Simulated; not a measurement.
**Ti5C: one candidate of a structure search**

Aim: relax a trial structure of Ti5C and see where it ends.

Computed with an electronic-structure code (DFT PBE, scalar-relativistic, plane waves, PAW, unless a step's input says otherwise).

2 further runs of the same task are left out: 1 that didn't finish, 1 set aside as unsound or not needed.

## (1) The system as given

Symmetry: F-43m, No. 216, cubic system. Conventional cell: a = 7.017 Å, b = 7.017 Å, c = 7.017 Å, α = 90.00°, β = 90.00°, γ = 90.00°. Ti (site symmetry 3m) has 9 Ti at 2.46 to 2.91 Å and 3 C at 2.91 Å in its first shell of neighbours. Ti (site symmetry -43m) has 12 Ti at 2.91 Å and 4 C at 3.04 Å in its first shell of neighbours. C (site symmetry -43m) has 16 Ti at 2.91 to 3.04 Å in its first shell of neighbours.

Structure file:

```cif
data_structure
_symmetry_space_group_name_H-M 'P 1'
_symmetry_Int_Tables_number 1
_cell_length_a 4.9620
_cell_length_b 4.9620
_cell_length_c 4.9620
_cell_angle_alpha 60.000
_cell_angle_beta 60.000
_cell_angle_gamma 60.000
_cell_volume 86.39
loop_
_atom_site_label
_atom_site_type_symbol
_atom_site_fract_x
_atom_site_fract_y
_atom_site_fract_z
_atom_site_occupancy
Ti1 Ti 0.37197 0.87601 0.87601 1
Ti2 Ti 0.87601 0.87601 0.87601 1
Ti3 Ti 0.25000 0.25000 0.25000 1
Ti4 Ti 0.87601 0.87601 0.37197 1
Ti5 Ti 0.87601 0.37197 0.87601 1
C1 C 0.50000 0.50000 0.50000 1
```

Recipe of the guess: species swapped into a database cell of HfNi5 (F-43m, No. 216), with C on the Hf sites and Ti on the Ni sites. Its size is a rough estimate.

## (2) A first look at the guess

input.yaml reads:

```yaml
crystal:
  lattice:
    - [0.0, 3.50866623, 3.50866623]
    - [3.50866623, 0.0, 3.50866623]
    - [3.50866623, 3.50866623, 0.0]
  atoms:
    - { symbol: Ti, position: [0.37197143, 0.87600952, 0.87600952] }
    - { symbol: Ti, position: [0.87600952, 0.87600952, 0.87600952] }
    - { symbol: Ti, position: [0.25, 0.25, 0.25] }
    - { symbol: Ti, position: [0.87600952, 0.87600952, 0.37197143] }
    - { symbol: Ti, position: [0.87600952, 0.37197143, 0.87600952] }
    - { symbol: C, position: [0.5, 0.5, 0.5] }
basis:
  ecutwfc: 420
kpoints:
  mp_grid: { grid: [4, 4, 4] }
hamiltonian:
  xc: pbe
scf:
  occupations: { method: gaussian, width: 0.1 }
  lower_state_search: "off"
output:
  forces: true
  stress: true
  eigenvalues: true
```

On the command line:

```console
dft run input.yaml --threads 1 --pin off --max-ram 2560MiB --backend cpu --events-out ev --progress --plain --runs-dir out
```

Output, cut to the lines that bear on the results:

```text
[...]
SCF converged after 7 iterations
Free energy (F): -12742.316195 eV
[...]
E sigma→0 (E₀):  -12742.290579 eV
Entropy (-TS):   -0.051232 eV (-8.539 meV/atom)
Fermi energy:    14.237349 eV
[...]
--- Forces (eV/Å), atoms counted from 1 ---
  atom   1  Ti     0.27102764    -0.27102764    -0.27102764
  atom   2  Ti     0.27102764     0.27102764     0.27102764
  atom   3  Ti     0.00000000    -0.00000000    -0.00000000
  atom   4  Ti    -0.27102764    -0.27102764     0.27102764
  atom   5  Ti    -0.27102764     0.27102764    -0.27102764
  atom   6  C      0.00000000    -0.00000000     0.00000000
[...]
--- Stress (GPa, compression-positive) ---
        9.330112       0.000000      -0.000000
        0.000000       9.330112      -0.000000
       -0.000000      -0.000000       9.330112
  P = ⅓ Tr σ = 9.3301 GPa (93.301 kbar)
--- Band table (eV; the first three rows and the last of 8) ---
[...]
```

It took 5.6 s on 1 thread of Intel Xeon at 2.50GHz (Skylake/Cascade Lake), shared host; peak memory 0.34 GiB.

Read-out: pressure 9.3 GPa, largest force 0.47 eV/Å, gap on this mesh none (metal). A guess like this is first relaxed loosely on the coarse mesh.

## (3) A loose first relaxation

input.yaml, as its differences from that of step 2:

```diff
@@ -25 +25,6 @@
   eigenvalues: true
+relax:
+  adjacent_minimum: "off"
+  f_tol: 0.04
+  max_steps: 70
+  cell: { stress_tol: 0.4 }
```

On the command line:

```console
dft run input.yaml --threads 1 --pin off --max-ram 2560MiB --backend cpu --events-out ev --progress --plain --runs-dir out
```

Output:

```text
Warning: RAYON_NUM_THREADS=1 ignored (pool sized by the plan → 1); use --threads N
Engine: dft, x86_64-unknown-linux-gnu
Pseudopotentials: kind: paw
Pseudopotential: Ti, paw, valence charge 12, recommended cutoff 420 eV (normal), Ti.paw
Pseudopotential: C, paw, valence charge 4, recommended cutoff 420 eV (normal), C.paw
Functional definition: PBE
  parameter kappa = 0.804
  parameter beta = 0.06672455060314922
  exchange = pbe_x(kappa = kappa, mu = beta*pi^2/3)
  correlation = pbe_c(beta = beta)
Crystal: 6 atoms, lattice volume = 86.389 Å³
Basis set: ecut = 420 eV, 1687 PW (Γ), exchange–correlation on 72×72×72 points (8 copies of the dense FFT grid, shifted against one another)
Bands: 39, of which v1, the nominal top of the filled ones, is band 32 counted from 1 (31 counted from 0)
Symmetry: 24 space group operations
Space group: F-43m (ITA 216), of the structure as read, at distance tolerance 4.4e-5 Å
k-points: 8 of 64 (time reversal used)
Non-local potential: Ti, projectors of the file, l = 0: 3, l = 1: 2, l = 2: 3, l = 3: 1
Non-local potential: C, projectors of the file, l = 0: 2, l = 1: 2, l = 2: 1
PAW form: soft (Blöchl's): semilocal exchange-correlation on the pseudo side does not see the compensation charge
PAW one-centre angular grid: Ti, 590 points (default); XC on 64 Gauss nodes
PAW one-centre angular grid: C, 110 points (default); XC on 64 Gauss nodes
Initial density: superposition of atomic densities (neutral atoms: chi_scale 0, normalization atom), corrected by the library's trained network
Initial wavefunctions: pseudopotential atomic-orbital guess
Functional: x = pbe(κ = 0.804, μ = 0.2195149727645171), c = pbe(β = 0.06672455060314922)
SCF iter   1: F=—  HF=-12742.333784 eV  |F-HF|=—  |Δ(HF+E_count)|=         —  Δρ=1.22e-2  dr2=1.96e-1  ethr=1.77e-3  ⟨swp⟩=5.5  Hψ=1234  notcnv=0
preconditioner: auto → Kerker (q_TF=auto, 2.595 Å⁻¹)  [metal: Δε(μ)=0.014 eV  Ē_g=3.412 eV  σ=0.100 eV  W_gap=0.08  n_scr=26 (ndim 8)  ℏωp=19.6 eV  f_vac=0.000  D(μ)=10.24/eV (n_scr^D=136)]
SCF iter   2: F=—  HF=-12742.317616 eV  |F-HF|=—  |Δ(HF+E_count)|=   1.62e-2  Δρ=4.74e-3  dr2=2.33e-2  ethr=3.06e-4  ⟨swp⟩=2.1  Hψ=436  notcnv=0  defer=8
SCF iter   3: F=—  HF=-12742.316165 eV  |F-HF|=—  |Δ(HF+E_count)|=   1.45e-3  Δρ=1.40e-3  dr2=1.55e-3  ethr=3.65e-5  ⟨swp⟩=2.0  Hψ=373  notcnv=0  defer=8
SCF iter   4: F=—  HF=-12742.316185 eV  |F-HF|=—  |Δ(HF+E_count)|=   1.96e-5  Δρ=2.61e-4  dr2=4.30e-5  ethr=2.42e-6  ⟨swp⟩=2.0  Hψ=393  notcnv=0  defer=8
SCF iter   5: F=—  HF=-12742.316195 eV  |F-HF|=—  |Δ(HF+E_count)|=   1.01e-5  Δρ=7.02e-5  dr2=3.70e-6  ethr=6.72e-8  ⟨swp⟩=2.5  Hψ=470  notcnv=0  defer=8
SCF iter   6: F=—  HF=-12742.316195 eV  |F-HF|=—  |Δ(HF+E_count)|=   1.63e-7  Δρ=1.68e-5  dr2=3.86e-7  ethr=5.79e-9  ⟨swp⟩=2.0  Hψ=373  notcnv=0  defer=8
SCF iter   7: F=-12742.316195 eV  HF=-12742.316195 eV  |F-HF|=5.33e-9  |Δ(HF+E_count)|=   2.70e-8  Δρ=5.06e-6  dr2=1.75e-8  ethr=1.56e-10  ⟨swp⟩=9.2  Hψ=1116  notcnv=0
SCF 1 converged in 7 iterations: F = -12742.316195 eV  dr2 = 1.75e-8
relax step   1: F+E_penalty+E_count = -12742.31619478 eV  Δ(F+E_penalty+E_count) = +0.000e0 eV  max|allowed force component| = 2.710e-1 eV/Å  Δτ_max = 0.0000 Å  P = +9.330 GPa  Ω = 86.389 Å³  (7 SCF iters, dr2 threshold 1.00e-7 eV, accepted)
Crystal: 6 atoms, lattice volume = 92.898 Å³
Basis set: ecut = 420 eV, 1837 PW (Γ), exchange–correlation on 72×72×72 points (8 copies of the dense FFT grid, shifted against one another)
Initial density: handed on by an earlier stage of this run
Initial wavefunctions: those handed on with the density
iter 1 solved again at ethr=1.37e-3 eV; its pass at ethr=3.10e-3 eV (dr2=8.78e-1 eV) is discarded
SCF iter   1: F=—  HF=-12742.625385 eV  |F-HF|=—  |Δ(HF+E_count)|=         —  Δρ=1.90e-2  dr2=8.78e-1  ethr=1.37e-3  ⟨swp⟩=1.1  Hψ=1816  notcnv=0
preconditioner: auto → Kerker (q_TF=auto, 2.564 Å⁻¹)  [metal: Δε(μ)=0.031 eV  Ē_g=3.275 eV  σ=0.100 eV  W_gap=0.17  n_scr=26 (ndim 8)  ℏωp=18.9 eV  f_vac=0.000  D(μ)=12.10/eV (n_scr^D=168)]
SCF iter   2: F=—  HF=-12742.566130 eV  |F-HF|=—  |Δ(HF+E_count)|=   5.93e-2  Δρ=7.75e-3  dr2=1.62e-1  ethr=1.37e-3  ⟨swp⟩=2.0  Hψ=340  notcnv=0
SCF iter   3: F=—  HF=-12742.552079 eV  |F-HF|=—  |Δ(HF+E_count)|=   1.41e-2  Δρ=1.56e-3  dr2=3.22e-3  ethr=2.53e-4  ⟨swp⟩=1.9  Hψ=376  notcnv=0
SCF iter   4: F=—  HF=-12742.551416 eV  |F-HF|=—  |Δ(HF+E_count)|=   6.63e-4  Δρ=3.89e-4  dr2=1.91e-4  ethr=5.04e-6  ⟨swp⟩=2.0  Hψ=392  notcnv=0
SCF iter   5: F=—  HF=-12742.551356 eV  |F-HF|=—  |Δ(HF+E_count)|=   6.00e-5  Δρ=1.04e-4  dr2=9.65e-6  ethr=2.98e-7  ⟨swp⟩=2.0  Hψ=403  notcnv=0
SCF iter   6: F=-12742.551356 eV  HF=-12742.551356 eV  |F-HF|=3.67e-7  |Δ(HF+E_count)|=   2.19e-7  Δρ=2.57e-5  dr2=4.85e-7  ethr=9.37e-10  ⟨swp⟩=8.6  Hψ=1466  notcnv=0
SCF 2 converged in 6 iterations: F = -12742.551356 eV  dr2 = 4.85e-7
relax step   2: F+E_penalty+E_count = -12742.55135571 eV  Δ(F+E_penalty+E_count) = -2.352e-1 eV  max|allowed force component| = 9.807e-2 eV/Å  Δτ_max = 0.0123 Å  P = +1.971 GPa  Ω = 92.898 Å³  energy of the carried Pulay correction = -3.153e-3 eV  (6 SCF iters, dr2 threshold 6.00e-7 eV, accepted)
Crystal: 6 atoms, lattice volume = 95.408 Å³
iter 1 solved again at ethr=1.84e-4 eV; its pass at ethr=3.10e-3 eV (dr2=1.18e-1 eV) is discarded
SCF iter   1: F=—  HF=-12742.573973 eV  |F-HF|=—  |Δ(HF+E_count)|=         —  Δρ=6.85e-3  dr2=1.16e-1  ethr=1.84e-4  ⟨swp⟩=1.0  Hψ=1564  notcnv=0
preconditioner: auto → Kerker (q_TF=auto, 2.553 Å⁻¹)  [metal: Δε(μ)=0.021 eV  Ē_g=3.186 eV  σ=0.100 eV  W_gap=0.12  n_scr=26 (ndim 8)  ℏωp=18.6 eV  f_vac=0.000  D(μ)=11.74/eV (n_scr^D=168)]
SCF iter   2: F=—  HF=-12742.563803 eV  |F-HF|=—  |Δ(HF+E_count)|=   1.02e-2  Δρ=2.88e-3  dr2=2.14e-2  ethr=1.81e-4  ⟨swp⟩=1.1  Hψ=313  notcnv=0
SCF iter   3: F=—  HF=-12742.561142 eV  |F-HF|=—  |Δ(HF+E_count)|=   2.66e-3  Δρ=5.13e-4  dr2=3.04e-4  ethr=3.35e-5  ⟨swp⟩=2.0  Hψ=377  notcnv=0
SCF iter   4: F=—  HF=-12742.561133 eV  |F-HF|=—  |Δ(HF+E_count)|=   8.72e-6  Δρ=1.44e-4  dr2=3.08e-5  ethr=4.75e-7  ⟨swp⟩=2.0  Hψ=403  notcnv=0
SCF iter   5: F=—  HF=-12742.561129 eV  |F-HF|=—  |Δ(HF+E_count)|=   4.16e-6  Δρ=3.33e-5  dr2=1.31e-6  ethr=4.81e-8  ⟨swp⟩=2.0  Hψ=388  notcnv=0
SCF iter   6: F=-12742.561129 eV  HF=-12742.561129 eV  |F-HF|=9.76e-8  |Δ(HF+E_count)|=   1.17e-7  Δρ=1.02e-5  dr2=1.13e-7  ethr=9.37e-10  ⟨swp⟩=7.2  Hψ=1388  notcnv=0
SCF 3 converged in 6 iterations: F = -12742.561129 eV  dr2 = 1.13e-7
relax step   3: F+E_penalty+E_count = -12742.56112877 eV  Δ(F+E_penalty+E_count) = -9.773e-3 eV  max|allowed force component| = 1.536e-1 eV/Å  Δτ_max = 0.0163 Å  P = -0.063 GPa  Ω = 95.408 Å³  energy of the carried Pulay correction = -4.308e-3 eV  (6 SCF iters, dr2 threshold 6.00e-7 eV, accepted)
Crystal: 6 atoms, lattice volume = 95.046 Å³
iter 1 solved again at ethr=1.21e-5 eV; its pass at ethr=3.10e-3 eV (dr2=7.74e-3 eV) is discarded
SCF iter   1: F=—  HF=-12742.568219 eV  |F-HF|=—  |Δ(HF+E_count)|=         —  Δρ=1.86e-3  dr2=8.09e-3  ethr=1.21e-5  ⟨swp⟩=1.1  Hψ=1287  notcnv=0
preconditioner: auto → Kerker (q_TF=auto, 2.554 Å⁻¹)  [metal: Δε(μ)=0.062 eV  Ē_g=3.185 eV  σ=0.100 eV  W_gap=0.34  n_scr=26 (ndim 8)  ℏωp=18.7 eV  f_vac=0.000  D(μ)=11.49/eV (n_scr^D=168)]
SCF iter   2: F=—  HF=-12742.566880 eV  |F-HF|=—  |Δ(HF+E_count)|=   1.34e-3  Δρ=1.00e-3  dr2=2.49e-3  ethr=1.21e-5  ⟨swp⟩=1.2  Hψ=315  notcnv=0
SCF iter   3: F=—  HF=-12742.566334 eV  |F-HF|=—  |Δ(HF+E_count)|=   5.46e-4  Δρ=7.93e-5  dr2=8.60e-6  ethr=3.89e-6  ⟨swp⟩=2.0  Hψ=401  notcnv=0
SCF iter   4: F=—  HF=-12742.566322 eV  |F-HF|=—  |Δ(HF+E_count)|=   1.15e-5  Δρ=2.96e-5  dr2=6.99e-7  ethr=1.34e-8  ⟨swp⟩=2.1  Hψ=451  notcnv=0
iter 5 did not close the SCF: its close was put off for the readings that it lacked (scf_convergence_deferred on its scf_iter line)
SCF iter   5: F=-12742.566322 eV  HF=-12742.566322 eV  |F-HF|=1.38e-8  |Δ(HF+E_count)|=   5.80e-8  Δρ=8.74e-6  dr2=6.44e-8  ethr=1.09e-9  ⟨swp⟩=1.2  Hψ=314  notcnv=0
SCF iter   6: F=-12742.566322 eV  HF=-12742.566322 eV  |F-HF|=1.66e-9  |Δ(HF+E_count)|=   1.40e-9  Δρ=1.92e-6  dr2=3.93e-9  ethr=1.01e-10  ⟨swp⟩=1.2  Hψ=979  notcnv=0
SCF 4 converged in 6 iterations: F = -12742.566322 eV  dr2 = 3.93e-9
relax step   4: F+E_penalty+E_count = -12742.56632246 eV  Δ(F+E_penalty+E_count) = -5.194e-3 eV  max|allowed force component| = 2.429e-2 eV/Å  Δτ_max = 0.0080 Å  P = +0.148 GPa  Ω = 95.046 Å³  energy of the carried Pulay correction = -4.143e-3 eV  (6 SCF iters, dr2 threshold 6.00e-7 eV, accepted)
Initial wavefunctions: pseudopotential atomic-orbital guess (no wavefunctions were taken with the density)
iter 1 solved again at ethr=1.59e-6 eV; its pass at ethr=3.10e-3 eV (dr2=1.02e-3 eV) is discarded
SCF iter   1: F=—  HF=-12742.571392 eV  |F-HF|=—  |Δ(HF+E_count)|=         —  Δρ=4.23e-4  dr2=1.93e-5  ethr=1.59e-6  ⟨swp⟩=2.9  Hψ=1924  notcnv=0
preconditioner: auto → Kerker (q_TF=auto, 2.554 Å⁻¹)  [metal: Δε(μ)=0.058 eV  Ē_g=3.186 eV  σ=0.100 eV  W_gap=0.32  n_scr=26 (ndim 8)  ℏωp=18.7 eV  f_vac=0.000  D(μ)=11.46/eV (n_scr^D=168)]
SCF iter   2: F=—  HF=-12742.571708 eV  |F-HF|=—  |Δ(HF+E_count)|=   3.16e-4  Δρ=2.14e-4  dr2=2.40e-6  ethr=3.01e-8  ⟨swp⟩=2.0  Hψ=395  notcnv=0
SCF iter   3: F=—  HF=-12742.571803 eV  |F-HF|=—  |Δ(HF+E_count)|=   9.51e-5  Δρ=3.88e-5  dr2=1.28e-7  ethr=3.74e-9  ⟨swp⟩=2.0  Hψ=400  notcnv=0
iter 4 did not close the SCF: its close was put off for the readings that it lacked (scf_convergence_deferred on its scf_iter line)
SCF iter   4: F=-12742.571806 eV  HF=-12742.571806 eV  |F-HF|=2.03e-9  |Δ(HF+E_count)|=   3.13e-6  Δρ=1.51e-6  dr2=1.03e-9  ethr=2.00e-10  ⟨swp⟩=2.0  Hψ=405  notcnv=0
iter 5 did not close the SCF: its close was put off for the readings that it lacked (scf_convergence_deferred on its scf_iter line)
SCF iter   5: F=-12742.571806 eV  HF=-12742.571806 eV  |F-HF|=6.73e-11  |Δ(HF+E_count)|=   2.56e-9  Δρ=2.88e-7  dr2=5.67e-11  ethr=1.61e-12  ⟨swp⟩=2.0  Hψ=420  notcnv=0
SCF iter   6: F=-12742.571806 eV  HF=-12742.571806 eV  |F-HF|=1.82e-12  |Δ(HF+E_count)|=  8.91e-11  Δρ=5.86e-8  dr2=3.40e-12  ethr=1.00e-12  ⟨swp⟩=1.9  Hψ=721  notcnv=0
SCF 5 converged in 6 iterations: F = -12742.571806 eV  dr2 = 3.40e-12
relax step   5: F+E_penalty+E_count = -12742.57180583 eV  Δ(F+E_penalty+E_count) = -5.483e-3 eV  max|allowed force component| = 2.419e-2 eV/Å  Δτ_max = 0.0000 Å  P = +0.218 GPa  Ω = 95.046 Å³  stress off target by 2.18e-1 GPa  SCF on the basis re-selected at this cell (its energy is not comparable with the rows above)  (6 SCF iters)
basis re-selected at this cell: Δ(F+E_penalty+E_count) = -5.483e-3 eV, ΔP = +0.070 GPa vs the last step (what re-selecting the basis moved, of the pressure what is left beyond the Pulay correction that the steps carried, after the strain that the cell walked since its last selection, with what the two solves' SCF thresholds leave and, on support functions, any second-order correction that the steps lacked; it is no measure of the basis error at this ecutwfc). This SCF's stress stands 2.18e-1 GPa from its target on what of the cell is left free (relax.cell.stress_tol is 4.00e-1 GPa) and its largest allowed force component is 2.42e-2 eV/Å (relax.f_tol is 4.00e-2 eV/Å): within both
SCF converged after 6 iterations
Free energy (F): -12742.571806 eV
Harris-Foulkes:  -12742.571806 eV  (|F-HF|=1.82e-12)
Internal energy: -12742.514497 eV  (E = F + TS)
E sigma→0 (E₀):  -12742.543152 eV
Entropy (-TS):   -0.057308 eV (-9.551 meV/atom)
Fermi energy:    12.696207 eV
--- Per-component energies (eV) ---
  E_band       = -779.560403
  E_kinetic    = 1453.667163
  E_local      = -4632.264348  (includes V_loc(G=0)·N_el)
  E_nonlocal   = 76.834933
  E_hartree    = 1929.761445
  E_xc         = -533.704918
  E_vxc        = -667.150649  (∫ρ·V_xc dr)
  E_paw        = -5342.270041  (= ΣΔE_a)
  E_vpaw       = -870.171051  (= ΣTr[D̂ρ^β])
  E_aug_tail   = 0.000679  (compensation charges beyond the density's cutoff)
  E_ewald      = -5694.539409
  E_smearing   = -0.057308  (= −TS)
  E_closure    = -0.000000  (closes the sum)
  Σ components = -12742.571806   (vs F -12742.571806, Δ=0.00e0)
--- Forces (eV/Å), atoms counted from 1 ---
  atom   1  Ti    -0.02418894     0.02418894     0.02418894
  atom   2  Ti    -0.02418894    -0.02418894    -0.02418894
  atom   3  Ti     0.00000000    -0.00000000    -0.00000000
  atom   4  Ti     0.02418894     0.02418894    -0.02418894
  atom   5  Ti     0.02418894    -0.02418894     0.02418894
  atom   6  C     -0.00000000    -0.00000000    -0.00000000
  max |Σ_I F_I| component: 7.29e-17 eV/Å
--- Stress (GPa, compression-positive) ---
        0.217758      -0.000000      -0.000000
       -0.000000       0.217758       0.000000
       -0.000000       0.000000       0.217758
  P = ⅓ Tr σ = 0.2178 GPa (2.178 kbar)
--- Band table (eV; the first three rows and the last of 8) ---
  k-point 0: bands = ["-43.9737", "-43.6552", "-43.3120", "-43.3120", "-43.3120", "-20.9531", "-20.3507", "-20.3507", "-20.3507", "-20.0838", "-20.0838", "-20.0838", "-19.9716", "-19.9716", "-19.3680", "-19.3680", "-19.3680", "-19.1398", "-19.1398", "-19.1398", "3.1591", "8.5833", "9.9949", "9.9949", "9.9949", "10.6135", "10.8055", "10.8055", "10.8055", "12.1453", "12.1453", "12.9313", "12.9313", "12.9313", "13.4290", "13.4290", "14.9666", "14.9666", "14.9666"]
  k-point 1: bands = ["-43.9714", "-43.6241", "-43.3477", "-43.3121", "-43.3121", "-20.8140", "-20.3287", "-20.3287", "-20.2991", "-20.0829", "-20.0622", "-20.0622", "-19.9124", "-19.9124", "-19.4569", "-19.4569", "-19.3678", "-19.3600", "-19.1626", "-19.1626", "3.3418", "8.4826", "9.6776", "10.1699", "10.1699", "10.8203", "11.1163", "11.1163", "11.9880", "12.2604", "12.2604", "12.6156", "12.6156", "12.7220", "13.5229", "13.5229", "14.5495", "14.8099", "14.9072"]
  k-point 2: bands = ["-43.9692", "-43.5813", "-43.3950", "-43.3123", "-43.3123", "-20.6645", "-20.3184", "-20.3184", "-20.2286", "-20.0247", "-20.0247", "-19.9490", "-19.7753", "-19.7753", "-19.7423", "-19.6359", "-19.6359", "-19.3677", "-19.1775", "-19.1775", "3.5298", "8.3433", "9.8429", "10.3513", "10.3513", "11.0314", "11.5300", "11.5300", "12.0951", "12.0951", "12.7426", "12.8169", "12.8169", "12.8171", "13.3538", "13.4469", "13.4469", "14.3450", "14.8163"]
  k-point 7: bands = ["-43.9682", "-43.5278", "-43.4509", "-43.3126", "-43.3122", "-20.3865", "-20.3238", "-20.2949", "-20.2415", "-20.1593", "-20.0205", "-19.9353", "-19.8081", "-19.7788", "-19.6873", "-19.6674", "-19.4899", "-19.4893", "-19.2833", "-19.2805", "3.6146", "9.3166", "9.3816", "9.7666", "11.2715", "11.3352", "11.3686", "11.6076", "12.0736", "12.1359", "12.2681", "12.2912", "12.5347", "13.0325", "13.5200", "13.6368", "13.9111", "14.1520", "14.4649"]
--- Relaxed structure (4 steps of the walk, 4 accepted, 1 SCFs on fresh bases) ---
  F+E_penalty+E_count = -12742.57180583 eV   max|allowed force component| = 2.419e-2 eV/Å   (the final SCF, on the basis selected at the relaxed cell)
  cell:  # Å, volume = 95.0457 Å³
    - [-5.263430390660165e-34, 3.622158779349015, 3.622158779349015]
    - [3.622158779349015, 4.883957360402456e-34, 3.622158779349015]
    - [3.622158779349015, 3.622158779349015, 2.081503537576213e-34]
  atoms:
    - { symbol: Ti, position: [0.3668764431063116, 0.8777078522978963, 0.8777078522978963] }
    - { symbol: Ti, position: [0.8777078522978963, 0.8777078522978963, 0.8777078522978963] }
    - { symbol: Ti, position: [0.25, 0.25, 0.25] }
    - { symbol: Ti, position: [0.8777078522978963, 0.8777078522978963, 0.3668764431063116] }
    - { symbol: Ti, position: [0.8777078522978963, 0.3668764431063116, 0.8777078522978963] }
    - { symbol: C, position: [0.5, 0.5, 0.5] }
```

Wall time 30 s (1 thread of Intel Xeon at 2.50GHz (Skylake/Cascade Lake), shared host); peak memory 0.36 GiB.

The steps of the relaxation:

```csv
step,E - E(step 1) (eV/cell),largest force component (eV/Å),pressure (GPa),volume (Å³)
1,0.0000,0.2710,9.33,86.39
2,-0.2352,0.0981,1.97,92.90
3,-0.2449,0.1536,-0.06,95.41
4,-0.2501,0.0243,0.15,95.05
5,-0.2556,0.0242,0.22,95.05
```

Step 1 is the start. Step 5 repeats the geometry before it on a plane-wave basis chosen anew for that cell, so its energy need not be comparable with the rows above.

Lengths and angles in the start's conventional setting:

|  | before | after | change |
| --- | --- | --- | --- |
| a (Å) | 7.017 | 7.244 | +3.2 % |
| b (Å) | 7.017 | 7.244 | +3.2 % |
| c (Å) | 7.017 | 7.244 | +3.2 % |
| volume (Å³/atom) | 14.40 | 15.84 | +10.0 % |
| shortest distance (Å) | 2.461 | 2.506 | +1.8 % |
| space group (0.01 Å) | F-43m | F-43m | same |

The run keeps the 24 symmetry operations of the start, so it could not have lowered the symmetry.

(Part 1 of 2 ends here.)
